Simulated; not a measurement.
# Sc³⁺ in [Ar]: an all-electron calculation

What are the levels of the scandium ion Sc3+, how large are its shells, and how does its energy divide?

The numbers are computed with a radial shooting solver on a logarithmic mesh, Libxc functionals (scalar-relativistic Kohn-Sham, r2SCAN, spin-polarised, spherical densities, finite nucleus), except any that are marked as measured or tabulated.

### Step 1. What is computed

```
element            : scandium (Z = 21)
charge             : +3
electrons          : 18
configuration      : [Ar]
nuclear rms radius : 3.5459 fm
```

The outer shells:

Sc³⁺
```
[Ne] core
3s [↑↓]
3p [↑↓][↑↓][↑↓]
```

### Step 2. The run

The run's settings:

```text
Z 21
configuration [Ar] 4s0 3d0
relativity scalar-relativistic
functional r2scan,r2scan
spin polarised
nucleus finite rms 3.5459 fm
c 137.035999084
```

Command:

```
python run_ks.py task.json out
```

The same process makes all the runs of this session.

**Question.** What will this run give?

**Answer**, as computed:

```
                        quantity                     value
                    total energy        -762.63921 hartree
exchange-correlation share of it                    5.02 %
                            −T/E                    1.0077
          highest occupied level            3p, -65.418 eV
    most extended occupied level  3p down, <r> = 1.13 bohr
 radius at density 0.001 e/bohr³                 2.72 bohr
    maxima of the radial density                         3
         ionisation energy, NIST          73.489 (exp.) eV
```

3 principal shells are occupied and 3 maxima appear in the radial density. Relativity lifts −T/E to 1.008. The top level binds by 65.418 eV, 89 % of the NIST ionisation energy of 73.489 eV; the potential of a semilocal functional falls off too fast, so its top eigenvalue is too shallow. 

**Sources of the measured values.**

From NIST: ionisation energy of Sc³⁺ 73.4894 eV.

Timing: the run behind this needed 0.16 s of wall time on one thread (processor not recorded).
